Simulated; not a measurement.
# Cd: which structure is lowest

Which of 3 starting structures gives the lowest energy for Cd? Each is relaxed alike.

Computed with an electronic-structure code (DFT PBE, scalar-relativistic, plane waves, PAW, unless a step's input says otherwise).

## 1. The starting structure

Symmetry: P6_3/mmc, No. 194, hexagonal system. The conventional cell has a = 2.979 Å, b = 2.979 Å, c = 5.618 Å, α = 90.00°, β = 90.00°, γ = 120.00°. Cd (site symmetry -6m2) has 12 Cd at 2.98 to 3.29 Å as nearest neighbours.

Structure file:

```xyz
2
Lattice="2.9789 0.0000 0.0000 -1.4894 2.5798 0.0000 0.0000 0.0000 5.6177" Properties=species:S:1:pos:R:3 pbc="T T T"
Cd    0.0000    1.7199    1.4044
Cd    1.4894    0.8599    4.2132
```

This is candidate A: structure reported for this formula (P6_3/mmc, No. 194).

## 2. A first look at the start (candidate A)

Input file input.yaml:

```yaml
crystal:
  lattice:
    - [2.9788725081, 0.0, 0.0]
    - [-1.489436254, 2.5797792666, 0.0]
    - [0.0, 0.0, 5.61765]
  atoms:
    - { symbol: Cd, position: [0.3333333333, 0.6666666667, 0.25] }
    - { symbol: Cd, position: [0.6666666667, 0.3333333333, 0.75] }
basis:
  ecutwfc: 420
kpoints:
  mp_grid: { grid: [9, 9, 4] }
hamiltonian:
  xc: pbe
scf:
  occupations: { method: gaussian, width: 0.1 }
  lower_state_search: "off"
output:
  forces: true
  stress: true
  eigenvalues: true
```

The program printed, cut to the lines that bear on the results:

```text
Warning: RAYON_NUM_THREADS=1 ignored (pool sized by the plan → 1); use --threads N
[...]
Pseudopotentials: kind: paw
Pseudopotential: Cd, paw, valence charge 20, recommended cutoff 420 eV (normal), Cd.paw
Functional definition: PBE
[...]
Crystal: 2 atoms, lattice volume = 43.171 Å³
Basis set: ecut = 420 eV, 835 PW (Γ), exchange–correlation on 40×40×80 points (8 copies of the dense FFT grid, shifted against one another)
Bands: 24, of which v1, the nominal top of the filled ones, is band 20 counted from 1 (19 counted from 0)
Symmetry: 24 space group operations
Space group: P63/mmc (ITA 194), of the structure as read, at distance tolerance 3.5e-5 Å
k-points: 36 of 324
[...]
SCF iter   6: F=-16508.850510 eV  HF=-16508.850510 eV  |F-HF|=1.24e-10  |Δ(HF+E_count)|=   2.37e-9  Δρ=3.34e-6  dr2=4.54e-9  ethr=1.28e-10  ⟨swp⟩=2.2  Hψ=2798  notcnv=0
[...]
SCF converged after 6 iterations
Free energy (F): -16508.850510 eV
[...]
E sigma→0 (E₀):  -16508.846672 eV
Entropy (-TS):   -0.007675 eV (-3.837 meV/atom)
Fermi energy:    14.955294 eV
[...]
--- Forces (eV/Å), atoms counted from 1 ---
  atom   1  Cd    -0.00000000    -0.00000000     0.00000000
  atom   2  Cd     0.00000000     0.00000000    -0.00000000
[...]
--- Stress (GPa, compression-positive) ---
        3.116449       0.000000       0.000000
        0.000000       3.116449       0.000000
        0.000000       0.000000       3.834875
  P = ⅓ Tr σ = 3.3559 GPa (33.559 kbar)
--- Band table (eV; the first three rows and the last of 36) ---
[... band rows left out ...]
[...]
```

Run time: 1.9 s. Hardware: 1 thread of an Arm CPU, shared host; peak memory 0.29 GiB.

From the probe: pressure 3.4 GPa, largest force 0.00 eV/Å, gap on this mesh none (metal). By this gap the next run takes a mesh of 21×21×10.

## 3. Relaxing cell and atoms (candidate A)

Changes to input.yaml since step 2:

```diff
@@ -11,3 +11,3 @@
 kpoints:
-  mp_grid: { grid: [9, 9, 4] }
+  mp_grid: { grid: [21, 21, 10] }
 hamiltonian:
@@ -16,3 +16,2 @@
   occupations: { method: gaussian, width: 0.1 }
-  lower_state_search: "off"
 output:
@@ -21 +20,6 @@
   eigenvalues: true
+relax:
+  adjacent_minimum: "off"
+  f_tol: 0.01
+  max_steps: 80
+  cell: { stress_tol: 0.05 }
```

The program printed:

```text
Warning: RAYON_NUM_THREADS=1 ignored (pool sized by the plan → 1); use --threads N
Engine: dft, aarch64-unknown-linux-gnu
Pseudopotentials: kind: paw
Pseudopotential: Cd, paw, valence charge 20, recommended cutoff 420 eV (normal), Cd.paw
Functional definition: PBE
  parameter kappa = 0.804
  parameter beta = 0.06672455060314922
  exchange = pbe_x(kappa = kappa, mu = beta*pi^2/3)
  correlation = pbe_c(beta = beta)
Crystal: 2 atoms, lattice volume = 43.171 Å³
Basis set: ecut = 420 eV, 835 PW (Γ), exchange–correlation on 40×40×80 points (8 copies of the dense FFT grid, shifted against one another)
Bands: 24, of which v1, the nominal top of the filled ones, is band 20 counted from 1 (19 counted from 0)
Symmetry: 24 space group operations
Space group: P63/mmc (ITA 194), of the structure as read, at distance tolerance 3.5e-5 Å
k-points: 288 of 4410
Non-local potential: Cd, projectors of the file, l = 0: 3, l = 1: 2, l = 2: 2, l = 3: 1
PAW form: soft (Blöchl's): semilocal exchange-correlation on the pseudo side does not see the compensation charge
PAW one-centre angular grid: Cd, 590 points (default); XC on 64 Gauss nodes
Initial density: superposition of atomic densities (neutral atoms: chi_scale 0, normalization atom), corrected by the library's trained network
Initial wavefunctions: pseudopotential atomic-orbital guess
Functional: x = pbe(κ = 0.804, μ = 0.2195149727645171), c = pbe(β = 0.06672455060314922)
SCF iter   1: F=—  HF=-16508.886627 eV  |F-HF|=—  |Δ(HF+E_count)|=         —  Δρ=7.86e-4  dr2=2.60e-4  ethr=1.77e-3  ⟨swp⟩=5.6  Hψ=26383  notcnv=0
preconditioner: auto → Kerker (q_TF=auto, 2.694 Å⁻¹)  [metal: Δε(μ)=0.028 eV  Ē_g=13.281 eV  σ=0.100 eV  W_gap=0.16  n_scr=22 (ndim 8)  ℏωp=27.7 eV  f_vac=0.000  D(μ)=0.53/eV (n_scr^D=2)]
SCF iter   2: F=—  HF=-16508.887169 eV  |F-HF|=—  |Δ(HF+E_count)|=   5.42e-4  Δρ=5.15e-4  dr2=1.23e-4  ethr=6.50e-7  ⟨swp⟩=2.6  Hψ=14527  notcnv=0
SCF iter   3: F=—  HF=-16508.887184 eV  |F-HF|=—  |Δ(HF+E_count)|=   1.56e-5  Δρ=8.47e-5  dr2=3.71e-6  ethr=3.08e-7  ⟨swp⟩=2.9  Hψ=10301  notcnv=0
SCF iter   4: F=—  HF=-16508.887201 eV  |F-HF|=—  |Δ(HF+E_count)|=   1.64e-5  Δρ=4.97e-5  dr2=5.36e-7  ethr=9.26e-9  ⟨swp⟩=2.0  Hψ=10380  notcnv=0
iter 5 did not close the SCF: its close was put off for the readings that it lacked (scf_convergence_deferred on its scf_iter line)
SCF iter   5: F=-16508.887201 eV  HF=-16508.887201 eV  |F-HF|=3.25e-8  |Δ(HF+E_count)|=   7.82e-8  Δρ=1.35e-5  dr2=3.91e-8  ethr=1.34e-9  ⟨swp⟩=2.2  Hψ=11518  notcnv=0
SCF iter   6: F=-16508.887201 eV  HF=-16508.887201 eV  |F-HF|=6.15e-10  |Δ(HF+E_count)|=   4.48e-8  Δρ=2.27e-6  dr2=1.64e-9  ethr=9.79e-11  ⟨swp⟩=2.1  Hψ=21732  notcnv=0
SCF 1 converged in 6 iterations: F = -16508.887201 eV  dr2 = 1.64e-9
relax step   1: F+E_penalty+E_count = -16508.88720079 eV  Δ(F+E_penalty+E_count) = +0.000e0 eV  max|allowed force component| = 4.163e-17 eV/Å  Δτ_max = 0.0000 Å  P = +2.862 GPa  Ω = 43.171 Å³  (6 SCF iters, dr2 threshold 1.00e-7 eV, accepted)
Crystal: 2 atoms, lattice volume = 46.114 Å³
Basis set: ecut = 420 eV, 883 PW (Γ), exchange–correlation on 40×40×80 points (8 copies of the dense FFT grid, shifted against one another)
Initial density: handed on by an earlier stage of this run
Initial wavefunctions: those handed on with the density
iter 1 solved again at ethr=1.06e-5 eV; its pass at ethr=3.10e-3 eV (dr2=4.23e-3 eV) is discarded
SCF iter   1: F=—  HF=-16508.908447 eV  |F-HF|=—  |Δ(HF+E_count)|=         —  Δρ=3.09e-3  dr2=4.90e-3  ethr=1.06e-5  ⟨swp⟩=1.2  Hψ=34764  notcnv=0
preconditioner: auto → Kerker (q_TF=auto, 2.664 Å⁻¹)  [metal: Δε(μ)=0.016 eV  Ē_g=12.950 eV  σ=0.100 eV  W_gap=0.09  n_scr=22 (ndim 8)  ℏωp=26.8 eV  f_vac=0.000  D(μ)=0.59/eV (n_scr^D=2)]
SCF iter   2: F=—  HF=-16508.907187 eV  |F-HF|=—  |Δ(HF+E_count)|=   1.26e-3  Δρ=1.34e-3  dr2=1.10e-3  ethr=1.06e-5  ⟨swp⟩=2.4  Hψ=9556  notcnv=0
SCF iter   3: F=—  HF=-16508.906888 eV  |F-HF|=—  |Δ(HF+E_count)|=   2.99e-4  Δρ=5.08e-4  dr2=1.22e-4  ethr=2.74e-6  ⟨swp⟩=2.2  Hψ=9041  notcnv=0
SCF iter   4: F=—  HF=-16508.906879 eV  |F-HF|=—  |Δ(HF+E_count)|=   9.08e-6  Δρ=1.32e-4  dr2=4.56e-6  ethr=3.06e-7  ⟨swp⟩=2.0  Hψ=9743  notcnv=0
SCF iter   5: F=—  HF=-16508.906880 eV  |F-HF|=—  |Δ(HF+E_count)|=   1.65e-6  Δρ=2.26e-5  dr2=2.08e-7  ethr=1.14e-8  ⟨swp⟩=2.0  Hψ=10408  notcnv=0
SCF iter   6: F=-16508.906880 eV  HF=-16508.906880 eV  |F-HF|=4.77e-9  |Δ(HF+E_count)|=   1.07e-7  Δρ=5.24e-6  dr2=1.43e-8  ethr=5.00e-10  ⟨swp⟩=4.1  Hψ=22163  notcnv=0
SCF 2 converged in 6 iterations: F = -16508.906880 eV  dr2 = 1.43e-8
relax step   2: F+E_penalty+E_count = -16508.90688045 eV  Δ(F+E_penalty+E_count) = -1.968e-2 eV  max|allowed force component| = 6.014e-17 eV/Å  Δτ_max = 0.0000 Å  P = -0.405 GPa  Ω = 46.114 Å³  energy of the carried Pulay correction = -1.141e-3 eV  (6 SCF iters, dr2 threshold 2.00e-7 eV, accepted)
Crystal: 2 atoms, lattice volume = 45.814 Å³
Basis set: ecut = 420 eV, 859 PW (Γ), exchange–correlation on 40×40×80 points (8 copies of the dense FFT grid, shifted against one another)
iter 1 solved again at ethr=1.62e-7 eV; its pass at ethr=3.10e-3 eV (dr2=6.49e-5 eV) is discarded
SCF iter   1: F=—  HF=-16508.907987 eV  |F-HF|=—  |Δ(HF+E_count)|=         —  Δρ=4.20e-4  dr2=8.68e-5  ethr=1.62e-7  ⟨swp⟩=3.0  Hψ=34896  notcnv=0
preconditioner: auto → Kerker (q_TF=auto, 2.667 Å⁻¹)  [metal: Δε(μ)=0.017 eV  Ē_g=12.942 eV  σ=0.100 eV  W_gap=0.10  n_scr=22 (ndim 8)  ℏωp=26.9 eV  f_vac=0.000  D(μ)=0.55/eV (n_scr^D=2)]
SCF iter   2: F=—  HF=-16508.907963 eV  |F-HF|=—  |Δ(HF+E_count)|=   2.33e-5  Δρ=1.99e-4  dr2=2.20e-5  ethr=1.62e-7  ⟨swp⟩=2.1  Hψ=9829  notcnv=0
SCF iter   3: F=—  HF=-16508.907959 eV  |F-HF|=—  |Δ(HF+E_count)|=   4.59e-6  Δρ=7.42e-5  dr2=3.00e-6  ethr=5.49e-8  ⟨swp⟩=2.3  Hψ=9630  notcnv=0
SCF iter   4: F=-16508.907959 eV  HF=-16508.907959 eV  |F-HF|=7.17e-8  |Δ(HF+E_count)|=   1.61e-7  Δρ=1.90e-5  dr2=1.79e-7  ethr=5.00e-10  ⟨swp⟩=3.0  Hψ=24859  notcnv=0
SCF 3 converged in 4 iterations: F = -16508.907959 eV  dr2 = 1.79e-7
relax step   3: F+E_penalty+E_count = -16508.90795860 eV  Δ(F+E_penalty+E_count) = -1.078e-3 eV  max|allowed force component| = 6.939e-17 eV/Å  Δτ_max = 0.0000 Å  P = -0.082 GPa  Ω = 45.814 Å³  energy of the carried Pulay correction = -1.026e-3 eV  (4 SCF iters, dr2 threshold 2.00e-7 eV, accepted)
Crystal: 2 atoms, lattice volume = 45.724 Å³
iter 1 solved again at ethr=1.14e-7 eV; its pass at ethr=3.10e-3 eV (dr2=4.54e-5 eV) is discarded
SCF iter   1: F=—  HF=-16508.908369 eV  |F-HF|=—  |Δ(HF+E_count)|=         —  Δρ=2.82e-4  dr2=4.27e-5  ethr=1.14e-7  ⟨swp⟩=2.3  Hψ=37870  notcnv=0
preconditioner: auto → Kerker (q_TF=auto, 2.668 Å⁻¹)  [metal: Δε(μ)=0.055 eV  Ē_g=12.973 eV  σ=0.100 eV  W_gap=0.29  n_scr=22 (ndim 8)  ℏωp=26.9 eV  f_vac=0.000  D(μ)=0.49/eV (n_scr^D=2)]
SCF iter   2: F=—  HF=-16508.908357 eV  |F-HF|=—  |Δ(HF+E_count)|=   1.17e-5  Δρ=1.67e-4  dr2=1.70e-5  ethr=1.07e-7  ⟨swp⟩=1.0  Hψ=6912  notcnv=0
SCF iter   3: F=—  HF=-16508.908355 eV  |F-HF|=—  |Δ(HF+E_count)|=   2.38e-6  Δρ=5.38e-5  dr2=2.05e-6  ethr=4.25e-8  ⟨swp⟩=1.2  Hψ=7603  notcnv=0
SCF iter   4: F=-16508.908355 eV  HF=-16508.908355 eV  |F-HF|=7.12e-8  |Δ(HF+E_count)|=   2.42e-7  Δρ=1.34e-5  dr2=1.20e-7  ethr=3.13e-10  ⟨swp⟩=2.7  Hψ=24772  notcnv=0
SCF 4 converged in 4 iterations: F = -16508.908355 eV  dr2 = 1.20e-7
relax step   4: F+E_penalty+E_count = -16508.90835469 eV  Δ(F+E_penalty+E_count) = -3.961e-4 eV  max|allowed force component| = 4.626e-17 eV/Å  Δτ_max = 0.0000 Å  P = +0.094 GPa  Ω = 45.724 Å³  energy of the carried Pulay correction = -9.881e-4 eV  (4 SCF iters, dr2 threshold 1.25e-7 eV, accepted)
Crystal: 2 atoms, lattice volume = 45.837 Å³
iter 1 solved again at ethr=1.71e-8 eV; its pass at ethr=3.10e-3 eV (dr2=6.83e-6 eV) is discarded
SCF iter   1: F=—  HF=-16508.908371 eV  |F-HF|=—  |Δ(HF+E_count)|=         —  Δρ=1.01e-4  dr2=6.20e-6  ethr=1.71e-8  ⟨swp⟩=3.0  Hψ=35914  notcnv=0
preconditioner: auto → Kerker (q_TF=auto, 2.667 Å⁻¹)  [metal: Δε(μ)=0.069 eV  Ē_g=12.966 eV  σ=0.100 eV  W_gap=0.36  n_scr=22 (ndim 8)  ℏωp=26.9 eV  f_vac=0.000  D(μ)=0.48/eV (n_scr^D=2)]
SCF iter   2: F=—  HF=-16508.908362 eV  |F-HF|=—  |Δ(HF+E_count)|=   8.23e-6  Δρ=5.07e-5  dr2=1.91e-6  ethr=1.55e-8  ⟨swp⟩=2.3  Hψ=9837  notcnv=0
SCF iter   3: F=—  HF=-16508.908362 eV  |F-HF|=—  |Δ(HF+E_count)|=   4.11e-7  Δρ=2.03e-5  dr2=3.01e-7  ethr=4.79e-9  ⟨swp⟩=2.0  Hψ=10160  notcnv=0
SCF iter   4: F=-16508.908362 eV  HF=-16508.908362 eV  |F-HF|=2.85e-9  |Δ(HF+E_count)|=   2.97e-8  Δρ=5.24e-6  dr2=1.29e-8  ethr=1.11e-10  ⟨swp⟩=2.5  Hψ=24617  notcnv=0
SCF 5 converged in 4 iterations: F = -16508.908362 eV  dr2 = 1.29e-8
relax step   5: F+E_penalty+E_count = -16508.90836199 eV  Δ(F+E_penalty+E_count) = -7.299e-6 eV  max|allowed force component| = 4.163e-17 eV/Å  Δτ_max = 0.0000 Å  P = +0.009 GPa  Ω = 45.837 Å³  energy of the carried Pulay correction = -1.029e-3 eV  (4 SCF iters, dr2 threshold 4.46e-8 eV, accepted)
Basis set: ecut = 420 eV, 859 PW (Γ), exchange–correlation on 48×48×80 points (8 copies of the dense FFT grid, shifted against one another)
Initial wavefunctions: pseudopotential atomic-orbital guess (no wavefunctions were taken with the density)
iter 1 solved again at ethr=8.60e-9 eV; its pass at ethr=3.10e-3 eV (dr2=3.44e-6 eV) is discarded
SCF iter   1: F=—  HF=-16508.909285 eV  |F-HF|=—  |Δ(HF+E_count)|=         —  Δρ=1.60e-4  dr2=2.11e-6  ethr=8.60e-9  ⟨swp⟩=3.2  Hψ=45107  notcnv=0
preconditioner: auto → Kerker (q_TF=auto, 2.667 Å⁻¹)  [metal: Δε(μ)=0.069 eV  Ē_g=12.965 eV  σ=0.100 eV  W_gap=0.36  n_scr=22 (ndim 8)  ℏωp=26.9 eV  f_vac=0.000  D(μ)=0.48/eV (n_scr^D=2)]
SCF iter   2: F=—  HF=-16508.909282 eV  |F-HF|=—  |Δ(HF+E_count)|=   2.90e-6  Δρ=7.66e-5  dr2=5.02e-7  ethr=5.27e-9  ⟨swp⟩=2.1  Hψ=10906  notcnv=0
SCF iter   3: F=—  HF=-16508.909282 eV  |F-HF|=—  |Δ(HF+E_count)|=   3.13e-7  Δρ=2.09e-5  dr2=5.66e-8  ethr=1.25e-9  ⟨swp⟩=3.0  Hψ=12689  notcnv=0
SCF iter   4: F=—  HF=-16508.909282 eV  |F-HF|=—  |Δ(HF+E_count)|=   1.79e-8  Δρ=1.87e-6  dr2=1.35e-9  ethr=1.42e-10  ⟨swp⟩=2.0  Hψ=10344  notcnv=0
SCF iter   5: F=—  HF=-16508.909282 eV  |F-HF|=—  |Δ(HF+E_count)|=  2.91e-10  Δρ=4.35e-7  dr2=1.47e-10  ethr=3.38e-12  ⟨swp⟩=2.0  Hψ=12237  notcnv=0
SCF iter   6: F=-16508.909282 eV  HF=-16508.909282 eV  |F-HF|=3.64e-12  |Δ(HF+E_count)|=  3.64e-12  Δρ=1.20e-7  dr2=7.68e-12  ethr=1.00e-12  ⟨swp⟩=5.0  Hψ=28632  notcnv=0
SCF 6 converged in 6 iterations: F = -16508.909282 eV  dr2 = 7.68e-12
relax step   6: F+E_penalty+E_count = -16508.90928196 eV  Δ(F+E_penalty+E_count) = -9.200e-4 eV  max|allowed force component| = 2.776e-17 eV/Å  Δτ_max = 0.0000 Å  P = -0.005 GPa  Ω = 45.837 Å³  stress off target by 5.83e-3 GPa  SCF on the basis re-selected at this cell (its energy is not comparable with the rows above)  (6 SCF iters)
basis re-selected at this cell: Δ(F+E_penalty+E_count) = -9.200e-4 eV, ΔP = -0.014 GPa vs the last step (what re-selecting the basis moved, of the pressure what is left beyond the Pulay correction that the steps carried, after the strain that the cell walked since its last selection, with what the two solves' SCF thresholds leave and, on support functions, any second-order correction that the steps lacked; it is no measure of the basis error at this ecutwfc). The dense FFT grid was sized anew with the basis: this SCF ran on 24×24×40 points, the steps before it on 20×20×40, so part of this shift can come from that change (see relax.cell in the input reference). This SCF's stress stands 5.83e-3 GPa from its target on what of the cell is left free (relax.cell.stress_tol is 5.00e-2 GPa) and its largest allowed force component is 2.78e-17 eV/Å (relax.f_tol is 1.00e-2 eV/Å): within both
SCF converged after 6 iterations
Free energy (F): -16508.909282 eV
Harris-Foulkes:  -16508.909282 eV  (|F-HF|=3.64e-12)
Internal energy: -16508.906874 eV  (E = F + TS)
E sigma→0 (E₀):  -16508.908078 eV
Entropy (-TS):   -0.002408 eV (-1.204 meV/atom)
Fermi energy:    13.600178 eV
--- Per-component energies (eV) ---
  E_band       = -828.637241
  E_kinetic    = 1009.067349
  E_local      = -6087.919627  (includes V_loc(G=0)·N_el)
  E_nonlocal   = 64.113865
  E_hartree    = 2853.362858
  E_xc         = -354.017565
  E_vxc        = -444.015127  (∫ρ·V_xc dr)
  E_paw        = -8164.102550  (= ΣΔE_a)
  E_vpaw       = -1076.609323  (= ΣTr[D̂ρ^β])
  E_aug_tail   = 0.000028  (compensation charges beyond the density's cutoff)
  E_ewald      = -5829.411232
  E_smearing   = -0.002408  (= −TS)
  E_closure    = -0.000000  (closes the sum)
  Σ components = -16508.909282   (vs F -16508.909282, Δ=0.00e0)
--- Forces (eV/Å), atoms counted from 1 ---
  atom   1  Cd     0.00000000    -0.00000000     0.00000000
  atom   2  Cd    -0.00000000     0.00000000    -0.00000000
  max |Σ_I F_I| component: 3.70e-17 eV/Å
--- Stress (GPa, compression-positive) ---
       -0.005827       0.000000      -0.000000
        0.000000      -0.005827      -0.000000
       -0.000000      -0.000000      -0.004637
  P = ⅓ Tr σ = -0.0054 GPa (-0.054 kbar)
--- Band table (eV; the first three rows and the last of 288) ---
  k-point 0: bands = ["-89.4101", "-89.4094", "-50.4685", "-50.4557", "-50.4357", "-50.4357", "-50.4344", "-50.4344", "3.9283", "4.1304", "4.4800", "4.4800", "4.5193", "4.5193", "4.9790", "4.9790", "5.1584", "5.1751", "5.1751", "10.3195", "10.7681", "23.0736", "27.3230", "27.3702"]
  k-point 1: bands = ["-89.4101", "-89.4094", "-50.4682", "-50.4560", "-50.4357", "-50.4357", "-50.4344", "-50.4344", "3.9333", "4.1256", "4.4798", "4.4798", "4.5174", "4.5174", "4.9849", "4.9849", "5.1712", "5.1712", "5.2135", "9.5215", "11.6577", "22.4712", "27.3418", "27.9720"]
  k-point 2: bands = ["-89.4100", "-89.4095", "-50.4673", "-50.4570", "-50.4356", "-50.4356", "-50.4345", "-50.4345", "3.9477", "4.1116", "4.4797", "4.4797", "4.5122", "4.5122", "5.0019", "5.0019", "5.1598", "5.1598", "5.3787", "8.6300", "12.8231", "21.1969", "27.3546", "28.1801"]
  k-point 287: bands = ["-89.4060", "-89.4060", "-50.4673", "-50.4673", "-50.4664", "-50.4664", "-50.4561", "-50.4561", "4.3629", "4.3629", "4.5062", "4.5062", "4.6773", "4.6773", "4.7582", "4.7582", "5.1428", "5.1428", "14.7469", "14.7469", "15.0279", "15.0279", "15.4599", "15.4599"]
--- Relaxed structure (5 steps of the walk, 5 accepted, 1 SCFs on fresh bases) ---
  F+E_penalty+E_count = -16508.90928196 eV   max|allowed force component| = 2.776e-17 eV/Å   (the final SCF, on the basis selected at the relaxed cell)
  cell:  # Å, volume = 45.8369 Å³
    - [3.015961769079938, -2.922700388345686e-11, -6.541680754786966e-34]
    - [-1.5079808845146576, 2.6118995088804966, 6.1034712358714945e-34]
    - [-1.0280420078508173e-33, 6.168252047104903e-34, 5.818793840158062]
  atoms:
    - { symbol: Cd, position: [0.33333333333333337, 0.6666666666666667, 0.25000000000000006] }
    - { symbol: Cd, position: [0.6666666666666667, 0.3333333333333333, 0.7500000000000001] }
```

It took 89 s on 1 thread of an Arm CPU, shared host; peak memory 0.5 GiB.

Relaxation path:

```csv
step,E - E(step 1) (eV/cell),largest force component (eV/Å),pressure (GPa),volume (Å³)
1,0.0000,0.0000,2.86,43.17
2,-0.0197,0.0000,-0.41,46.11
3,-0.0208,0.0000,-0.08,45.81
4,-0.0212,0.0000,0.09,45.72
5,-0.0212,0.0000,0.01,45.84
6,-0.0221,0.0000,-0.01,45.84
```

Step 1 is the start. Step 6 repeats the geometry before it on a plane-wave basis chosen anew for that cell, so its energy need not be comparable with the rows above.

|  | before | after | change |
| --- | --- | --- | --- |
| a (Å) | 2.979 | 3.016 | +1.2 % |
| b (Å) | 2.979 | 3.016 | +1.2 % |
| c (Å) | 5.618 | 5.819 | +3.6 % |
| volume (Å³/atom) | 21.59 | 22.92 | +6.2 % |
| shortest distance (Å) | 2.979 | 3.016 | +1.2 % |
| space group (0.01 Å) | P6_3/mmc | P6_3/mmc | same |

The run keeps the 24 symmetry operations of the start, so it could not have lowered the symmetry.

## 4. Relaxation repeated from the new cell (candidate A)

Changes to input.yaml since step 3:

```diff
@@ -2,5 +2,5 @@
   lattice:
-    - [2.9788725081, 0.0, 0.0]
-    - [-1.489436254, 2.5797792666, 0.0]
-    - [0.0, 0.0, 5.61765]
+    - [3.0159617691, 0.0, 0.0]
+    - [-1.5079808845, 2.6118995089, 0.0]
+    - [0.0, 0.0, 5.8187938402]
   atoms:
```

The program printed, cut to the lines that bear on the results:

```text
Warning: RAYON_NUM_THREADS=1 ignored (pool sized by the plan → 1); use --threads N
[...]
Pseudopotentials: kind: paw
Pseudopotential: Cd, paw, valence charge 20, recommended cutoff 420 eV (normal), Cd.paw
Functional definition: PBE
[...]
Crystal: 2 atoms, lattice volume = 45.837 Å³
Basis set: ecut = 420 eV, 859 PW (Γ), exchange–correlation on 48×48×80 points (8 copies of the dense FFT grid, shifted against one another)
[...]
--- Relaxed structure (1 steps of the walk, 1 accepted, 1 SCFs on fresh bases) ---
  F+E_penalty+E_count = -16508.90928196 eV   max|allowed force component| = 4.626e-17 eV/Å   (the final SCF, on the basis selected at the relaxed cell)
  cell:  # Å, volume = 45.8369 Å³
    - [3.0159617691096665, -2.8867589334407703e-11, 0.0]
    - [-1.5079808845298333, 2.6118995089060624, 0.0]
    - [0.0, 0.0, 5.8187938402]
  atoms:
    - { symbol: Cd, position: [0.33333333333333337, 0.6666666666666667, 0.25] }
    - { symbol: Cd, position: [0.6666666666666666, 0.33333333333333337, 0.7499999999999999] }
```

Wall time 32 s (1 thread of an Arm CPU, shared host); peak memory 0.5 GiB.

The steps of the relaxation:

| step | energy from step 1 (eV/cell) | largest force component (eV/Å) | pressure (GPa) | volume (Å³) |
| --- | --- | --- | --- | --- |
| 1 | 0.0000 | 0.0000 | -0.01 | 45.84 |
| 2 | 0.0000 | 0.0000 | -0.01 | 45.84 |

Step 1 is the start. Step 2 repeats the geometry before it on a plane-wave basis chosen anew for that cell, so its energy need not be comparable with the rows above.

|  | before | after | change |
| --- | --- | --- | --- |
| a (Å) | 3.016 | 3.016 | 0.0 % |
| b (Å) | 3.016 | 3.016 | 0.0 % |
| c (Å) | 5.819 | 5.819 | 0.0 % |
| volume (Å³/atom) | 22.92 | 22.92 | 0.0 % |
| shortest distance (Å) | 3.016 | 3.016 | 0.0 % |
| space group (0.01 Å) | P6_3/mmc | P6_3/mmc | same |

The run keeps the 24 symmetry operations of the start, so it could not have lowered the symmetry.

## 5. Candidate B: structure listed in a database for this formula (P6_3/mmc, No. 194)

It takes space group P6_3/mmc (No. 194, hexagonal). Conventional cell: a = 3.093 Å, b = 3.093 Å, c = 10.431 Å, α = 90.00°, β = 90.00°, γ = 120.00°. Cd (site symmetry -3m) is surrounded by 12 Cd at 3.09 to 3.16 Å. Around Cd (site symmetry -6m2) lie 12 Cd at 3.09 to 3.16 Å.

```cif
data_structure
_symmetry_space_group_name_H-M 'P 1'
_symmetry_Int_Tables_number 1
_cell_length_a 3.0931
_cell_length_b 3.0931
_cell_length_c 10.4307
_cell_angle_alpha 90.000
_cell_angle_beta 90.000
_cell_angle_gamma 120.000
_cell_volume 86.42
loop_
_atom_site_label
_atom_site_type_symbol
_atom_site_fract_x
_atom_site_fract_y
_atom_site_fract_z
_atom_site_occupancy
Cd1 Cd 0.00000 0.00000 0.00000 1
Cd2 Cd 0.33333 0.66667 0.25000 1
Cd3 Cd 0.00000 0.00000 0.50000 1
Cd4 Cd 0.66667 0.33333 0.75000 1
```

[end of part 1 of 3]
